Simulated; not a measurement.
# TlCuS2: from a guess to a relaxed structure, part 3 of 3

The task: take a trial cell of TlCuS2 to zero force and stress.

DFT PBE, scalar-relativistic, plane waves, PAW.

## Step 5: Full relaxation

The end of the coarse run is made exact in the group found at a tolerance of 0.06 Å and reduced to its primitive cell.

The input, input.yaml:

```yaml
crystal:
  lattice:
    - [3.7536506467, 0.0, 0.0]
    - [0.0, 3.7536506467, 0.0]
    - [0.0, 0.0, 6.9041147196]
  atoms:
    - { symbol: Tl, position: [0.0, 0.0, 0.5] }
    - { symbol: Cu, position: [0.0, 0.0, 0.0] }
    - { symbol: S, position: [0.0, 0.5, 0.8182067867] }
    - { symbol: S, position: [0.5, 0.0, 0.1817932133] }
basis:
  ecutwfc: 420
kpoints:
  mp_grid: { grid: [12, 12, 8] }
hamiltonian:
  xc: pbe
scf:
  occupations: { method: gaussian, width: 0.1 }
output:
  forces: true
  stress: true
  eigenvalues: true
  write_density: true
  write_potential: true
  elf: true
  volumetric_format: npy
relax:
  adjacent_minimum: "off"
  f_tol: 0.01
  max_steps: 80
  cell: { stress_tol: 0.05 }
```

Launch:

```console
dft run input.yaml --threads 1 --pin off --max-ram 2560MiB --backend cpu --events-out ev --progress --plain --runs-dir out
```

Output:

```text
Warning: RAYON_NUM_THREADS=1 ignored (pool sized by the plan → 1); use --threads N
Engine: dft, aarch64-unknown-linux-gnu
Pseudopotentials: kind: paw
Pseudopotential: Tl, paw, valence charge 13, recommended cutoff 420 eV (normal), Tl.paw
Pseudopotential: Cu, paw, valence charge 19, recommended cutoff 420 eV (normal), Cu.paw
Pseudopotential: S, paw, valence charge 6, recommended cutoff 420 eV (normal), S.paw
Functional definition: PBE
  parameter kappa = 0.804
  parameter beta = 0.06672455060314922
  exchange = pbe_x(kappa = kappa, mu = beta*pi^2/3)
  correlation = pbe_c(beta = beta)
Crystal: 4 atoms, lattice volume = 97.278 Å³
Basis set: ecut = 420 eV, 1863 PW (Γ), exchange–correlation on 54×54×96 points (8 copies of the dense FFT grid, shifted against one another)
Bands: 27, of which v1, the nominal top of the filled ones, is band 22 counted from 1 (21 counted from 0)
Symmetry: 8 space group operations
Space group: P-4m2 (ITA 115), of the structure as read, at distance tolerance 4.6e-5 Å
k-points: 140 of 1152 (time reversal used)
Non-local potential: Tl, projectors of the file, l = 0: 2, l = 1: 2, l = 2: 2, l = 3: 1
Non-local potential: Cu, projectors of the file, l = 0: 3, l = 1: 2, l = 2: 3, l = 3: 1
Non-local potential: S, projectors of the file, l = 0: 2, l = 1: 2, l = 2: 2
PAW form: soft (Blöchl's): semilocal exchange-correlation on the pseudo side does not see the compensation charge
PAW one-centre angular grid: Tl, 590 points (default); XC on 64 Gauss nodes
PAW one-centre angular grid: Cu, 590 points (default); XC on 64 Gauss nodes
PAW one-centre angular grid: S, 110 points (default); XC on 64 Gauss nodes
Initial density: superposition of atomic densities (neutral atoms: chi_scale 0, normalization atom), corrected by the library's trained network
Initial wavefunctions: pseudopotential atomic-orbital guess
Functional: x = pbe(κ = 0.804, μ = 0.2195149727645171), c = pbe(β = 0.06672455060314922)
SCF iter   1: F=—  HF=-19873.375586 eV  |F-HF|=—  |Δ(HF+E_count)|=         —  Δρ=6.60e-3  dr2=3.45e-2  ethr=1.77e-3  ⟨swp⟩=5.4  Hψ=16174  notcnv=0
preconditioner: auto → LDOS  [metal: Δε(μ)=0.005 eV  Ē_g=9.966 eV  σ=0.100 eV  W_gap=0.03  n_scr=20 (ndim 8)  ℏωp=22.6 eV  f_vac=0.066  D(μ)=3.36/eV (n_scr^D=28)  β→1.0]
SCF iter   2: F=—  HF=-19873.373792 eV  |F-HF|=—  |Δ(HF+E_count)|=   1.79e-3  Δρ=1.55e-3  dr2=4.51e-3  ethr=7.83e-5  ⟨swp⟩=2.3  Hψ=6918  notcnv=0  defer=23
SCF iter   3: F=—  HF=-19873.375717 eV  |F-HF|=—  |Δ(HF+E_count)|=   1.92e-3  Δρ=4.76e-3  dr2=1.47e-2  ethr=1.03e-5  ⟨swp⟩=2.0  Hψ=6915  notcnv=0  defer=23  recentre
SCF iter   4: F=—  HF=-19873.373351 eV  |F-HF|=—  |Δ(HF+E_count)|=   2.37e-3  Δρ=6.95e-4  dr2=4.73e-4  ethr=1.03e-5  ⟨swp⟩=2.0  Hψ=6672  notcnv=0  defer=26
SCF iter   5: F=—  HF=-19873.373488 eV  |F-HF|=—  |Δ(HF+E_count)|=   1.37e-4  Δρ=2.22e-4  dr2=3.49e-5  ethr=1.08e-6  ⟨swp⟩=1.9  Hψ=5789  notcnv=0  defer=26
SCF iter   6: F=—  HF=-19873.373475 eV  |F-HF|=—  |Δ(HF+E_count)|=   1.28e-5  Δρ=3.58e-5  dr2=1.38e-6  ethr=7.93e-8  ⟨swp⟩=2.0  Hψ=5033  notcnv=0  defer=26
SCF iter   7: F=—  HF=-19873.373476 eV  |F-HF|=—  |Δ(HF+E_count)|=   6.67e-7  Δρ=1.37e-5  dr2=1.54e-7  ethr=3.13e-9  ⟨swp⟩=2.0  Hψ=5286  notcnv=0  defer=26
SCF iter   8: F=-19873.373476 eV  HF=-19873.373476 eV  |F-HF|=2.83e-8  |Δ(HF+E_count)|=   5.28e-8  Δρ=6.44e-6  dr2=3.60e-8  ethr=2.27e-10  ⟨swp⟩=8.4  Hψ=22819  notcnv=0
SCF 1 converged in 8 iterations: F = -19873.373476 eV  dr2 = 3.60e-8
relax step   1: F+E_penalty+E_count = -19873.37347602 eV  Δ(F+E_penalty+E_count) = +0.000e0 eV  max|allowed force component| = 1.912e-2 eV/Å  Δτ_max = 0.0000 Å  P = +0.191 GPa  Ω = 97.278 Å³  (8 SCF iters, dr2 threshold 1.00e-7 eV, accepted)
Crystal: 4 atoms, lattice volume = 97.550 Å³
Basis set: ecut = 420 eV, 1887 PW (Γ), exchange–correlation on 54×54×96 points (8 copies of the dense FFT grid, shifted against one another)
Initial density: handed on by an earlier stage of this run
Initial wavefunctions: those handed on with the density
iter 1 solved again at ethr=8.32e-7 eV; its pass at ethr=3.10e-3 eV (dr2=3.66e-4 eV) is discarded
SCF iter   1: F=—  HF=-19873.376624 eV  |F-HF|=—  |Δ(HF+E_count)|=         —  Δρ=6.80e-4  dr2=3.32e-4  ethr=8.32e-7  ⟨swp⟩=2.4  Hψ=21488  notcnv=0
preconditioner: auto → LDOS  [metal: Δε(μ)=0.015 eV  Ē_g=9.964 eV  σ=0.100 eV  W_gap=0.08  n_scr=20 (ndim 8)  ℏωp=22.6 eV  f_vac=0.065  D(μ)=3.42/eV (n_scr^D=28)  β→1.0]
SCF iter   2: F=—  HF=-19873.376563 eV  |F-HF|=—  |Δ(HF+E_count)|=   6.10e-5  Δρ=3.22e-4  dr2=6.14e-5  ethr=7.55e-7  ⟨swp⟩=2.0  Hψ=6302  notcnv=0
SCF iter   3: F=—  HF=-19873.376556 eV  |F-HF|=—  |Δ(HF+E_count)|=   6.60e-6  Δρ=3.69e-4  dr2=8.58e-5  ethr=1.39e-7  ⟨swp⟩=2.0  Hψ=6873  notcnv=0
SCF iter   4: F=—  HF=-19873.376548 eV  |F-HF|=—  |Δ(HF+E_count)|=   8.30e-6  Δρ=2.43e-4  dr2=3.83e-5  ethr=1.39e-7  ⟨swp⟩=1.0  Hψ=3780  notcnv=0
SCF iter   5: F=—  HF=-19873.376543 eV  |F-HF|=—  |Δ(HF+E_count)|=   5.01e-6  Δρ=1.06e-4  dr2=7.97e-6  ethr=8.71e-8  ⟨swp⟩=1.0  Hψ=3780  notcnv=0
SCF iter   6: F=-19873.376542 eV  HF=-19873.376542 eV  |F-HF|=1.60e-7  |Δ(HF+E_count)|=   9.98e-7  Δρ=1.59e-5  dr2=2.11e-7  ethr=9.09e-10  ⟨swp⟩=7.3  Hψ=25304  notcnv=0
SCF 2 converged in 6 iterations: F = -19873.376542 eV  dr2 = 2.11e-7
relax step   2: F+E_penalty+E_count = -19873.37654192 eV  Δ(F+E_penalty+E_count) = -3.066e-3 eV  max|allowed force component| = 2.378e-2 eV/Å  Δτ_max = 0.0031 Å  P = +0.026 GPa  Ω = 97.550 Å³  energy of the carried Pulay correction = -5.295e-5 eV  (6 SCF iters, dr2 threshold 4.00e-7 eV, accepted)
Crystal: 4 atoms, lattice volume = 97.636 Å³
Basis set: ecut = 420 eV, 1919 PW (Γ), exchange–correlation on 54×54×96 points (8 copies of the dense FFT grid, shifted against one another)
iter 1 solved again at ethr=3.26e-6 eV; its pass at ethr=3.10e-3 eV (dr2=1.44e-3 eV) is discarded
SCF iter   1: F=—  HF=-19873.378657 eV  |F-HF|=—  |Δ(HF+E_count)|=         —  Δρ=1.37e-3  dr2=1.36e-3  ethr=3.26e-6  ⟨swp⟩=2.5  Hψ=21403  notcnv=0
preconditioner: auto → LDOS  [metal: Δε(μ)=0.017 eV  Ē_g=9.952 eV  σ=0.100 eV  W_gap=0.10  n_scr=20 (ndim 8)  ℏωp=22.5 eV  f_vac=0.064  D(μ)=3.25/eV (n_scr^D=20)  β→1.0]
SCF iter   2: F=—  HF=-19873.378498 eV  |F-HF|=—  |Δ(HF+E_count)|=   1.59e-4  Δρ=5.11e-4  dr2=1.91e-4  ethr=3.10e-6  ⟨swp⟩=2.0  Hψ=6296  notcnv=0
SCF iter   3: F=—  HF=-19873.378470 eV  |F-HF|=—  |Δ(HF+E_count)|=   2.87e-5  Δρ=8.28e-4  dr2=4.57e-4  ethr=4.33e-7  ⟨swp⟩=2.0  Hψ=6875  notcnv=0
SCF iter   4: F=—  HF=-19873.378419 eV  |F-HF|=—  |Δ(HF+E_count)|=   5.02e-5  Δρ=4.58e-4  dr2=1.52e-4  ethr=4.33e-7  ⟨swp⟩=2.0  Hψ=4120  notcnv=0
SCF iter   5: F=—  HF=-19873.378402 eV  |F-HF|=—  |Δ(HF+E_count)|=   1.71e-5  Δρ=1.16e-4  dr2=1.00e-5  ethr=3.46e-7  ⟨swp⟩=1.8  Hψ=3964  notcnv=0
SCF iter   6: F=-19873.378402 eV  HF=-19873.378402 eV  |F-HF|=7.51e-8  |Δ(HF+E_count)|=   5.64e-7  Δρ=1.14e-5  dr2=1.09e-7  ethr=6.69e-10  ⟨swp⟩=7.7  Hψ=25994  notcnv=0
SCF 3 converged in 6 iterations: F = -19873.378402 eV  dr2 = 1.09e-7
relax step   3: F+E_penalty+E_count = -19873.37840167 eV  Δ(F+E_penalty+E_count) = -1.860e-3 eV  max|allowed force component| = 1.779e-2 eV/Å  Δτ_max = 0.0041 Å  P = -0.071 GPa  Ω = 97.636 Å³  energy of the carried Pulay correction = -6.958e-5 eV  (6 SCF iters, dr2 threshold 2.94e-7 eV, accepted)
Crystal: 4 atoms, lattice volume = 97.558 Å³
Basis set: ecut = 420 eV, 1895 PW (Γ), exchange–correlation on 54×54×96 points (8 copies of the dense FFT grid, shifted against one another)
iter 1 solved again at ethr=7.57e-7 eV; its pass at ethr=3.10e-3 eV (dr2=3.33e-4 eV) is discarded
SCF iter   1: F=—  HF=-19873.378585 eV  |F-HF|=—  |Δ(HF+E_count)|=         —  Δρ=6.47e-4  dr2=3.15e-4  ethr=7.57e-7  ⟨swp⟩=2.0  Hψ=17986  notcnv=0
preconditioner: auto → LDOS  [metal: Δε(μ)=0.015 eV  Ē_g=9.955 eV  σ=0.100 eV  W_gap=0.09  n_scr=20 (ndim 8)  ℏωp=22.6 eV  f_vac=0.063  D(μ)=3.21/eV (n_scr^D=20)  β→1.0]
SCF iter   2: F=—  HF=-19873.378556 eV  |F-HF|=—  |Δ(HF+E_count)|=   2.86e-5  Δρ=1.64e-4  dr2=3.40e-5  ethr=7.16e-7  ⟨swp⟩=2.1  Hψ=5111  notcnv=0
SCF iter   3: F=—  HF=-19873.378534 eV  |F-HF|=—  |Δ(HF+E_count)|=   2.28e-5  Δρ=4.46e-4  dr2=1.30e-4  ethr=7.73e-8  ⟨swp⟩=2.0  Hψ=6893  notcnv=0
SCF iter   4: F=—  HF=-19873.378510 eV  |F-HF|=—  |Δ(HF+E_count)|=   2.33e-5  Δρ=1.29e-4  dr2=1.09e-5  ethr=7.73e-8  ⟨swp⟩=2.0  Hψ=5102  notcnv=0
SCF iter   5: F=—  HF=-19873.378511 eV  |F-HF|=—  |Δ(HF+E_count)|=   1.07e-6  Δρ=1.51e-5  dr2=1.70e-7  ethr=2.48e-8  ⟨swp⟩=2.2  Hψ=4625  notcnv=0
SCF iter   6: F=—  HF=-19873.378511 eV  |F-HF|=—  |Δ(HF+E_count)|=   6.33e-8  Δρ=6.20e-6  dr2=3.61e-8  ethr=3.87e-10  ⟨swp⟩=2.0  Hψ=5205  notcnv=0
SCF iter   7: F=-19873.378511 eV  HF=-19873.378511 eV  |F-HF|=6.04e-10  |Δ(HF+E_count)|=   2.60e-9  Δρ=8.58e-7  dr2=7.99e-10  ethr=4.50e-11  ⟨swp⟩=7.0  Hψ=20892  notcnv=0
SCF 4 converged in 7 iterations: F = -19873.378511 eV  dr2 = 7.99e-10
relax step   4: F+E_penalty+E_count = -19873.37851145 eV  Δ(F+E_penalty+E_count) = -1.098e-4 eV  max|allowed force component| = 1.989e-3 eV/Å  Δτ_max = 0.0028 Å  P = -0.010 GPa  Ω = 97.558 Å³  energy of the carried Pulay correction = -5.443e-5 eV  (7 SCF iters, dr2 threshold 1.98e-8 eV, accepted)
Basis set: ecut = 420 eV, 1895 PW (Γ), exchange–correlation on 50×50×96 points (8 copies of the dense FFT grid, shifted against one another)
Initial wavefunctions: pseudopotential atomic-orbital guess (no wavefunctions were taken with the density)
iter 1 solved again at ethr=2.61e-7 eV; its pass at ethr=3.10e-3 eV (dr2=1.15e-4 eV) is discarded
SCF iter   1: F=—  HF=-19873.377564 eV  |F-HF|=—  |Δ(HF+E_count)|=         —  Δρ=2.01e-4  dr2=9.99e-7  ethr=2.61e-7  ⟨swp⟩=3.0  Hψ=25700  notcnv=0
preconditioner: auto → LDOS  [metal: Δε(μ)=0.014 eV  Ē_g=9.957 eV  σ=0.100 eV  W_gap=0.08  n_scr=20 (ndim 8)  ℏωp=22.6 eV  f_vac=0.061  D(μ)=3.22/eV (n_scr^D=20)  β→1.0]
SCF iter   2: F=—  HF=-19873.378553 eV  |F-HF|=—  |Δ(HF+E_count)|=   9.90e-4  Δρ=2.07e-5  dr2=4.40e-7  ethr=2.27e-9  ⟨swp⟩=2.0  Hψ=6268  notcnv=0
SCF iter   3: F=—  HF=-19873.378553 eV  |F-HF|=—  |Δ(HF+E_count)|=   7.92e-8  Δρ=4.72e-6  dr2=1.58e-8  ethr=9.99e-10  ⟨swp⟩=2.0  Hψ=5004  notcnv=0
SCF iter   4: F=—  HF=-19873.378553 eV  |F-HF|=—  |Δ(HF+E_count)|=   8.35e-8  Δρ=1.10e-5  dr2=8.02e-8  ethr=3.59e-11  ⟨swp⟩=2.0  Hψ=6880  notcnv=0
SCF iter   5: F=—  HF=-19873.378553 eV  |F-HF|=—  |Δ(HF+E_count)|=   8.35e-9  Δρ=2.70e-6  dr2=7.39e-9  ethr=3.59e-11  ⟨swp⟩=2.0  Hψ=6720  notcnv=0
SCF iter   6: F=—  HF=-19873.378553 eV  |F-HF|=—  |Δ(HF+E_count)|=  9.09e-10  Δρ=1.52e-6  dr2=1.60e-9  ethr=1.68e-11  ⟨swp⟩=2.4  Hψ=5048  notcnv=0
SCF iter   7: F=—  HF=-19873.378553 eV  |F-HF|=—  |Δ(HF+E_count)|=  9.46e-11  Δρ=2.56e-7  dr2=4.98e-11  ethr=3.64e-12  ⟨swp⟩=2.2  Hψ=4518  notcnv=0
SCF iter   8: F=-19873.378553 eV  HF=-19873.378553 eV  |F-HF|=7.28e-12  |Δ(HF+E_count)|=  3.64e-12  Δρ=4.69e-8  dr2=1.98e-12  ethr=1.00e-12  ⟨swp⟩=5.0  Hψ=15156  notcnv=0
SCF 5 converged in 8 iterations: F = -19873.378553 eV  dr2 = 1.98e-12
relax step   5: F+E_penalty+E_count = -19873.37855311 eV  Δ(F+E_penalty+E_count) = -4.167e-5 eV  max|allowed force component| = 1.911e-3 eV/Å  Δτ_max = 0.0000 Å  P = -0.010 GPa  Ω = 97.558 Å³  stress off target by 1.27e-2 GPa  SCF on the basis re-selected at this cell (its energy is not comparable with the rows above)  (8 SCF iters)
basis re-selected at this cell: Δ(F+E_penalty+E_count) = -4.167e-5 eV, ΔP = -0.000 GPa vs the last step (what re-selecting the basis moved, of the pressure what is left beyond the Pulay correction that the steps carried, after the strain that the cell walked since its last selection, with what the two solves' SCF thresholds leave and, on support functions, any second-order correction that the steps lacked; it is no measure of the basis error at this ecutwfc). The dense FFT grid was sized anew with the basis: this SCF ran on 25×25×48 points, the steps before it on 27×27×48, so part of this shift can come from that change (see relax.cell in the input reference). This SCF's stress stands 1.27e-2 GPa from its target on what of the cell is left free (relax.cell.stress_tol is 5.00e-2 GPa) and its largest allowed force component is 1.91e-3 eV/Å (relax.f_tol is 1.00e-2 eV/Å): within both
SCF converged after 8 iterations
Free energy (F): -19873.378553 eV
Harris-Foulkes:  -19873.378553 eV  (|F-HF|=7.28e-12)
Internal energy: -19873.362444 eV  (E = F + TS)
E sigma→0 (E₀):  -19873.370499 eV
Entropy (-TS):   -0.016109 eV (-4.027 meV/atom)
Fermi energy:    6.183804 eV
--- Per-component energies (eV) ---
  E_band       = -591.588980
  E_kinetic    = 841.624569
  E_local      = -7759.074212  (includes V_loc(G=0)·N_el)
  E_nonlocal   = 762.542692
  E_hartree    = 3360.467296
  E_xc         = -512.110275
  E_vxc        = -429.162540  (∫ρ·V_xc dr)
  E_paw        = -13024.380273  (= ΣΔE_a)
  E_vpaw       = -728.454504  (= ΣTr[D̂ρ^β])
  E_aug_tail   = 0.000311  (compensation charges beyond the density's cutoff)
  E_ewald      = -3542.432552
  E_smearing   = -0.016109  (= −TS)
  E_closure    = -0.000000  (closes the sum)
  Σ components = -19873.378553   (vs F -19873.378553, Δ=0.00e0)
--- Forces (eV/Å), atoms counted from 1 ---
  atom   1  Tl    -0.00000000     0.00000000    -0.00000000
  atom   2  Cu    -0.00000000    -0.00000000     0.00000000
  atom   3  S      0.00000000     0.00000000     0.00191077
  atom   4  S      0.00000000     0.00000000    -0.00191077
  max |Σ_I F_I| component: 1.79e-16 eV/Å
--- Stress (GPa, compression-positive) ---
       -0.009306       0.000000      -0.000000
        0.000000      -0.009306       0.000000
       -0.000000       0.000000      -0.012672
  P = ⅓ Tr σ = -0.0104 GPa (-0.104 kbar)
--- Band table (eV; the first three rows and the last of 140) ---
  k-point 0: bands = ["-106.4348", "-63.8333", "-63.7824", "-63.7824", "-6.8557", "-5.9664", "-4.7822", "-4.6311", "-4.5748", "-4.5748", "-4.5461", "-0.5759", "2.2428", "2.2914", "2.2914", "3.2527", "3.6340", "4.7967", "4.7967", "4.8571", "5.8273", "6.7460", "6.7460", "9.9733", "11.9420", "11.9420", "11.9615"]
  k-point 1: bands = ["-106.4348", "-63.8333", "-63.7824", "-63.7824", "-6.8393", "-5.9885", "-4.7931", "-4.6270", "-4.5748", "-4.5748", "-4.5461", "-0.5217", "2.1991", "2.2886", "2.2886", "3.2589", "3.6340", "4.6493", "4.8171", "4.8171", "6.1086", "6.7114", "6.7114", "9.9193", "11.6891", "12.0128", "12.0128"]
  k-point 2: bands = ["-106.4348", "-63.8333", "-63.7824", "-63.7824", "-6.7955", "-6.0460", "-4.8163", "-4.6194", "-4.5747", "-4.5747", "-4.5461", "-0.3828", "2.0817", "2.2819", "2.2819", "3.2754", "3.6339", "4.3333", "4.8690", "4.8690", "6.6265", "6.6265", "6.6367", "9.7175", "11.2518", "12.1958", "12.1958"]
  k-point 139: bands = ["-106.4348", "-63.8332", "-63.7827", "-63.7827", "-5.8405", "-5.8405", "-4.7463", "-4.5600", "-4.4583", "-4.3904", "-4.3904", "0.9811", "1.0741", "2.3436", "3.1950", "3.1950", "3.2309", "3.7093", "3.9970", "3.9970", "4.6856", "5.0876", "5.8269", "9.0004", "9.0004", "10.0959", "11.8723"]
--- Relaxed structure (4 steps of the walk, 4 accepted, 1 SCFs on fresh bases) ---
  F+E_penalty+E_count = -19873.37855311 eV   max|allowed force component| = 1.911e-3 eV/Å   (the final SCF, on the basis selected at the relaxed cell)
  cell:  # Å, volume = 97.5580 Å³
    - [3.720286875053988, 0.0, 5.8159968161055106e-33]
    - [0.0, 3.720286875053988, 0.0]
    - [1.0697401811359886e-32, 0.0, 7.048712846451002]
  atoms:
    - { symbol: Tl, position: [-3.0015287076783167e-33, 0.0, 0.5] }
    - { symbol: Cu, position: [6.926604710026885e-34, 0.0, 3.140742054611512e-20] }
    - { symbol: S, position: [-5.387359218909795e-34, 0.5, 0.8196445036852859] }
    - { symbol: S, position: [0.5, 0.0, 0.18035549631471415] }
```

It took 6.2 min on 1 thread of Arm Neoverse N1, shared host; peak memory 0.56 GiB.

The steps of the relaxation:

| step | energy from step 1 (eV/cell) | largest force component (eV/Å) | pressure (GPa) | volume (Å³) |
| --- | --- | --- | --- | --- |
| 1 | 0.0000 | 0.0191 | 0.19 | 97.28 |
| 2 | -0.0031 | 0.0238 | 0.03 | 97.55 |
| 3 | -0.0049 | 0.0178 | -0.07 | 97.64 |
| 4 | -0.0050 | 0.0020 | -0.01 | 97.56 |
| 5 | -0.0051 | 0.0019 | -0.01 | 97.56 |

Step 1 is the start. Step 5 repeats the geometry before it on a plane-wave basis chosen anew for that cell, so its energy need not be comparable with the rows above.

|  | before | after | change |
| --- | --- | --- | --- |
| a (Å) | 3.754 | 3.720 | -0.9 % |
| b (Å) | 3.754 | 3.720 | -0.9 % |
| c (Å) | 6.904 | 7.049 | +2.1 % |
| volume (Å³/atom) | 24.32 | 24.39 | +0.3 % |
| shortest distance (Å) | 2.258 | 2.253 | -0.2 % |
| space group (0.01 Å) | P-4m2 | P-4m2 | same |

Forces and stress were held to the start's 8 operations: a distortion of lower symmetry was not tested.

Density in a lattice plane of the grid's cell (edges 3.72 and 7.05 Å, at 0.000 of the third edge), which holds Tl and Cu and S.

Ten even steps from '0' (0.01 e/Å³) to '9' (69.94 e/Å³):
```
310000000001
000000000000
000000000000
000000000000
000000000000
000000000000
000000000000
000000000000
000000000000
100000000000
000000000000
000000000000
000000000000
000000000000
000000000000
000000000000
000000000000
000000000000
310000000001
940000000004
```
Columns run along the first of these edges and rows up along the second, over one cell in 12 and 20 even steps from the bottom left corner. Atoms in the plane (fractional): Tl at (1.00, 0.50), Cu at (0.00, 0.00), S at (0.50, 0.18).

ELF in the same plane.

Values, 12 rows by 6 columns:
```
0.27 0.17 0.13 0.07 0.13 0.17
0.14 0.14 0.07 0.02 0.07 0.14
0.08 0.06 0.03 0.01 0.03 0.06
0.30 0.27 0.12 0.02 0.12 0.27
0.21 0.44 0.32 0.05 0.32 0.44
0.18 0.24 0.32 0.08 0.32 0.24
0.21 0.40 0.21 0.18 0.21 0.40
0.30 0.20 0.49 0.78 0.49 0.20
0.08 0.36 0.81 0.65 0.81 0.36
0.14 0.48 0.76 0.01 0.76 0.48
0.27 0.18 0.79 0.77 0.79 0.18
0.93 0.25 0.28 0.51 0.28 0.25
```
Columns run along the first of these edges and rows up along the second, over one cell in 6 and 12 even steps from the bottom left corner. Atoms in the plane (fractional): Tl at (1.00, 0.50), Cu at (0.00, 0.00), S at (0.50, 0.18).

Both are smooth fields of the valence electrons: close to the nuclei they are not physical.

Outside the cores ELF peaks at 0.89 beside S, off the lines to its neighbours, 0.8 Å from S; 0.85 in the shell around S, 0.9 Å from S.

## Step 6: The same system, input altered

The input, input.yaml:

```yaml
crystal:
  lattice:
    - [2.60420081, 0.0, 0.0]
    - [0.0, 2.60420081, 0.0]
    - [0.0, 0.0, 4.93409899]
  atoms:
    - { symbol: Tl, position: [0.0, 0.0, 0.5] }
    - { symbol: Cu, position: [0.0, 0.0, 0.0] }
    - { symbol: S, position: [0.0, 0.5, 0.8196445037] }
    - { symbol: S, position: [0.5, 0.0, 0.1803554963] }
basis:
  ecutwfc: 420
kpoints:
  mp_grid: { grid: [12, 12, 8] }
hamiltonian:
  xc: pbe
scf:
  occupations: { method: gaussian, width: 0.1 }
  max_iter: 75
output:
  forces: true
  eigenvalues: true
  stress: true
```

Launch:

```console
dft run input.yaml --threads 1 --pin off --max-ram 2560MiB --backend cpu --events-out ev --progress --plain --runs-dir out
```

Output, shortened:

```text
Warning: RAYON_NUM_THREADS=1 ignored (pool sized by the plan → 1); use --threads N
[...]
[... 5 set-up lines as earlier in the session ...]
[...]
Crystal: 4 atoms, lattice volume = 33.462 Å³
[...]
  atom   1  Tl     0.00000000     0.00000000     0.00000000
  atom   2  Cu    -0.00000000     0.00000000     0.00000000
  atom   3  S     -0.00000000     0.00000000   -18.37272209
  atom   4  S      0.00000000     0.00000000    18.37272209
[...]
--- Stress (GPa, compression-positive) ---
      553.807553       0.000000       0.000000
        0.000000     553.807553       0.000000
       -0.000000       0.000000     697.505142
  P = ⅓ Tr σ = 601.7067 GPa (6017.067 kbar)
--- Band table (eV; the first three rows and the last of 140) ---
[... band rows left out ...]
[...]
```

Run time: 29 s. Hardware: 1 thread of Arm Neoverse N1, shared host; peak memory 0.4 GiB.

## Step 7: A look at that input

The run converged and reported no error. It gives a pressure of 602 GPa and a largest force of 18.4 eV/Å, far from the sound run.

All distances are much too short, so cores begin to overlap. The shortest distance in the input is 1.58 Å, between atoms 2 (Cu) and 3 (S).

The cure: use the intended lattice or bond lengths.

| run | ending | energy change | pressure (GPa) | gap (eV) | force (eV/Å) | cycles | time |
| --- | --- | --- | --- | --- | --- | --- | --- |
| step 5 | converged | 0 | 0.0 | 0.00 | 0.00 | - | 6.2 min |
| altered | converged | +11.29 eV/atom | 601.7 | 0.00 | 18.37 | 9 | 29 s |

Changing the structure moves the energy by +11.29 eV/atom, and the pressure goes from 0.0 to 601.7 GPa and the largest force goes from 0.00 to 18.37 eV/Å.

## Step 8: What came out

The summary covers parts 1 to 3. Changes of volume or cell count from the first structure of part 1.

| quantity | value |
| --- | --- |
| symmetry at the end (tolerance 0.05 Å) | space group P-4m2 (No. 115) |
| conventional cell | a = 3.720 Å, b = 3.720 Å, c = 7.049 Å, α = 90.00°, β = 90.00°, γ = 90.00° |
| volume | 24.39 Å³/atom |
| energy over the elements | +0.02 eV/atom |
| gap on the mesh | none (metal) |

What this shows: The space group P-4m2 (No. 115) is kept, and the volume per atom grows by 7.1 % from the first guess. The formation energy of this structure is too near zero to say whether it is bound against the elements. No finished test with a distortion of lower symmetry is shown, so the end may be a saddle point. The runs treat Tl without spin-orbit coupling. Other magnetic orders were not searched.
